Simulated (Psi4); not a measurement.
# CAM-B3LYP/cc-pVDZ run of CBr2F2 (dibromodifluoromethane)

Aim: the vertical singlet–triplet gap of CBr2F2 (dibromodifluoromethane) at CAM-B3LYP/cc-pVDZ, from 2 runs. 

The calculation is run with Psi4 1.11.

**Experimental background.**

NIST CCCBDB quotes, for the gas: dipole moment 0.66 D.

The runs below are set against these values where they give the same quantity.

**1. The structure to begin with**

The species is CBr2F2 (5 atoms), meant as a singlet with charge 0. As SMILES, `FC(F)(Br)Br`. The shape is that of a PBE0-D4/def2-TZVP optimisation.

Bond lengths: F1–C2 1.324 Å, C2–F3 1.324 Å, C2–Br4 1.933 Å, C2–Br5 1.933 Å. Angles: F1–C2–F3 108.1°, F1–C2–Br4 109.2°, F1–C2–Br5 109.2°, F3–C2–Br4 109.2°, F3–C2–Br5 109.2°, Br4–C2–Br5 111.7°.

**2. A single-point energy at CAM-B3LYP/cc-pVDZ**

The input, cbr2f2.json:

```json
{
 "schema_name": "qcschema_input",
 "schema_version": 1,
 "molecule": {
  "schema_name": "qcschema_molecule",
  "schema_version": 2,
  "symbols": ["F", "C", "F", "Br", "Br"],
  "geometry": [-1.83379023, -0.21429494, 1.86383688, 0.00907069, -0.16554001, 0.1717761, 1.72872146, -1.85457722, 0.84395169, -1.34038274, -1.0605143, -3.10311927, 1.53067816, 3.15565366, 0.14550891],
  "molecular_charge": 0,
  "molecular_multiplicity": 1,
  "fix_symmetry": "c1"
 },
 "driver": "energy",
 "model": {
  "method": "cam-b3lyp",
  "basis": "cc-pVDZ"
 },
 "keywords": {
  "reference": "rks",
  "puream": true,
  "e_convergence": 1e-09,
  "d_convergence": 1e-08,
  "scf_type": "pk",
  "dft_radial_points": 99,
  "dft_spherical_points": 590,
  "scf_properties": ["MULLIKEN_CHARGES", "QUADRUPOLE", "MAYER_INDICES"]
 }
}
```

Command:

```sh
$ psi4 --qcschema cbr2f2.json -n 1 --memory 1600MB
```

stdout:

```text
[...]
  Running in c1 symmetry.
[...]
  Nuclear repulsion =  629.560197385221045
[...]
  Multiplicity = 1
[...]
  Nalpha       = 47
  Nbeta        = 47
[...]
    Number of basis functions: 96
[...]
   @RKS iter   1: -5385.90061824896566   -2.58417e+00   9.79596e-03 DIIS/ADIIS
[...]
   @RKS iter  11: -5386.22261462988627   -2.00089e-11   9.19539e-09 DIIS
[...]
  @RKS Final Energy: -5386.22261462988627
   => Energetics <=
    Nuclear Repulsion Energy =            629.5601973852210449
    One-Electron Energy =               -8748.1051380318422162
    Two-Electron Energy =                2894.9389079637758186
    DFT Exchange-Correlation Energy =    -162.6165819470409701
    Empirical Dispersion Energy =           0.0000000000000000
    VV10 Nonlocal Energy =                  0.0000000000000000
    Total Energy =                      -5386.2226146298862659
[...]
 Multipole Moments:
 ------------------------------------------------------------------------------------
     Multipole            Electronic (a.u.)      Nuclear  (a.u.)        Total (a.u.)
 ------------------------------------------------------------------------------------
 L = 1.  Multiply by 2.5417464519 to convert [e a0] to [Debye]
 Dipole X            :          0.1761213           -0.1695889            0.0065324
 Dipole Y            :          2.4829408           -2.3906191            0.0923217
 Dipole Z            :         -3.3780943            3.2526270           -0.1254673
 Magnitude           :                                                    0.1559103
 L = 2.  Multiply by 1.3450342976 to convert [e a0^2] to [Debye ang]
 Quadrupole XX       :       -240.0485095          201.6941584          -38.3543510
 Quadrupole XY       :       -189.3328115          190.1932986            0.8604871
[...]
  Mulliken Charges: (a.u.)
   Center  Symbol    Alpha    Beta     Spin     Total
       1     F     4.55321  4.55321  0.00000 -0.10642
       2     C     2.90380  2.90380  0.00000  0.19240
       3     F     4.55323  4.55323  0.00000 -0.10646
       4    BR    17.49489 17.49489  0.00000  0.01023
       5    BR    17.49488 17.49488  0.00000  0.01025
   Total alpha = 47.00000, Total beta = 47.00000, Total charge =  0.00000
  Mayer Bond Indices:
[...]
```

The result, in JSON:

```text
{
 "driver": "energy",
 "model": {
  "method": "cam-b3lyp",
  "basis": "cc-pVDZ"
 },
 "success": true,
 "return_result": -5386.222614629886,
 "properties": {
  "calcinfo_nbasis": 96,
  "calcinfo_nmo": 96,
  "calcinfo_nalpha": 47,
  "calcinfo_nbeta": 47,
  "calcinfo_natom": 5,
  "nuclear_repulsion_energy": 629.560197385221,
  "return_energy": -5386.222614629886,
  "scf_one_electron_energy": -8748.105138031842,
  "scf_two_electron_energy": 2894.938907963776,
  "scf_xc_energy": -162.61658194704097,
  "scf_dipole_moment": [0.006532405580061518, 0.09232171092770924, -0.12546731208199624],
  "scf_total_energy": -5386.222614629886,
  "scf_iterations": 11
 }
}
```

Wall time 68 s (1 thread of Intel Xeon 6975P-C (Granite Rapids), shared host); peak memory 0.98 GiB.

**3. The triplet: energy and gradient at UCAM-B3LYP/cc-pVDZ**

The input, cbr2f2.xyz:

```xyz
5
CBr2F2
F     -0.970400    -0.113400     0.986300
C      0.004800    -0.087600     0.090900
F      0.914800    -0.981400     0.446600
Br    -0.709300    -0.561200    -1.642100
Br     0.810000     1.669900     0.077000
```

The input, calc.py:

```python
import psi4

psi4.set_memory('1600 MB')
psi4.set_num_threads(1)
psi4.set_output_file('output.dat', False)

with open('cbr2f2.xyz') as f:
    atoms = ''.join(f.readlines()[2:])
molecule = psi4.geometry('0 3\n' + atoms + 'symmetry c1')

psi4.set_options({
    'reference': 'uks',
    'puream': True,
    'e_convergence': 1e-09,
    'd_convergence': 1e-08,
    'scf_type': 'pk',
    'dft_radial_points': 99,
    'dft_spherical_points': 590,
    'maxiter': 200,
})

energy_value, wavefunction = psi4.gradient('cam-b3lyp/cc-pVDZ', return_wfn=True)
psi4.oeprop(wavefunction, 'MULLIKEN_CHARGES', 'DIPOLE', 'QUADRUPOLE', title='CAM-B3LYP')
print('gradient / Eh bohr^-1')
print(energy_value.np.round(6))
print(f'energy = {wavefunction.energy():.10f} Eh')
```

Command:

```sh
$ python calc.py
```

output.dat:

```text
[...]
  Running in c1 symmetry.
[...]
  Nuclear repulsion =  629.560197423438240
[...]
  Multiplicity = 3
[...]
  Nalpha       = 48
  Nbeta        = 46
[...]
    Number of basis functions: 96
[...]
   @UKS iter   1: -5385.82034797066808   -2.50390e+00   8.49098e-03 ADIIS/DIIS
[...]
   @UKS iter  19: -5386.03435925028589   -1.14596e-10   5.56655e-09 DIIS
[...]
   @S^2 Observed:                2.007495120E+00
[...]
  @UKS Final Energy: -5386.03435925028589
   => Energetics <=
    Nuclear Repulsion Energy =            629.5601974234382396
    One-Electron Energy =               -8747.6079640187545010
    Two-Electron Energy =                2894.6629615547467438
    DFT Exchange-Correlation Energy =    -162.6495542097167686
    Empirical Dispersion Energy =           0.0000000000000000
    VV10 Nonlocal Energy =                  0.0000000000000000
    Total Energy =                      -5386.0343592502867978
[...]
  -Total Gradient:
     Atom            X                  Y                   Z
    ------   -----------------  -----------------  -----------------
       1        0.007351300109     0.005525966189    -0.013663808481
       2        0.003325820503     0.047500183080    -0.064722179327
       3       -0.006114395149     0.011714362803    -0.009804442926
       4        0.029486774473     0.014269218124     0.080053139353
       5       -0.034048932258    -0.079001550030     0.008126164368
[...]
 Multipole Moments:
 ------------------------------------------------------------------------------------
     Multipole            Electronic (a.u.)      Nuclear  (a.u.)        Total (a.u.)
 ------------------------------------------------------------------------------------
 L = 1.  Multiply by 2.5417464519 to convert [e a0] to [Debye]
 Dipole X            :          0.1740381           -0.1695889            0.0044492
 Dipole Y            :          2.4558946           -2.3906191            0.0652755
 Dipole Z            :         -3.3418612            3.2526270           -0.0892342
 Magnitude           :                                                    0.1106500
 L = 2.  Multiply by 1.3450342976 to convert [e a0^2] to [Debye ang]
 Quadrupole XX       :       -240.3504559          201.6941587          -38.6562971
 Quadrupole XY       :       -189.4191282          190.1932988            0.7741706
[...]
  Mulliken Charges: (a.u.)
   Center  Symbol    Alpha    Beta     Spin     Total
       1     F     4.56654  4.56322  0.00331 -0.12976
       2     C     3.10711  2.73913  0.36798  0.15376
       3     F     4.56655  4.56324  0.00331 -0.12979
       4    BR    17.88006 17.06696  0.81310  0.05299
       5    BR    17.87974 17.06745  0.81228  0.05281
   Total alpha = 48.00000, Total beta = 46.00000, Total charge =  0.00000
```

On the terminal:

```text
gradient / Eh bohr^-1
[[ 0.007351  0.005526 -0.013664]
 [ 0.003326  0.0475   -0.064722]
 [-0.006114  0.011714 -0.009804]
 [ 0.029487  0.014269  0.080053]
 [-0.034049 -0.079002  0.008126]]
energy = -5386.0343592503 Eh
```

It took 4.8 min on 1 thread of Intel Xeon 6975P-C (Granite Rapids), shared host; peak memory 0.96 GiB.

**4. What came out**

At CAM-B3LYP/cc-pVDZ:

| quantity | value |
| --- | --- |
| singlet: total energy | -5386.22261 Eh |
| singlet: dipole moment | 0.40 D |
| singlet: HOMO energy | -9.75 eV |
| singlet: LUMO energy | -0.28 eV |
| singlet: HOMO–LUMO gap | 9.46 eV |
| triplet: total energy | -5386.03436 Eh |
| triplet: dipole moment | 0.28 D |
| triplet: HOMO energy (highest over α and β) | -4.80 eV |
| triplet: ⟨S²⟩ | 2.007 |
| triplet: largest force on an atom | 4.448 eV/Å |
| vertical energy of the triplet above the singlet | 5.123 eV |

At this shape the triplet lies 5.12 eV (494 kJ/mol) above the singlet. Mulliken charges (singlet) run from -0.11 on F3 to +0.19 on C2; they depend strongly on the basis. At CAM-B3LYP/cc-pVDZ: The measured dipole moment is 0.66 D (NIST CCCBDB); the computed value is 0.26 D (40 %) too low.
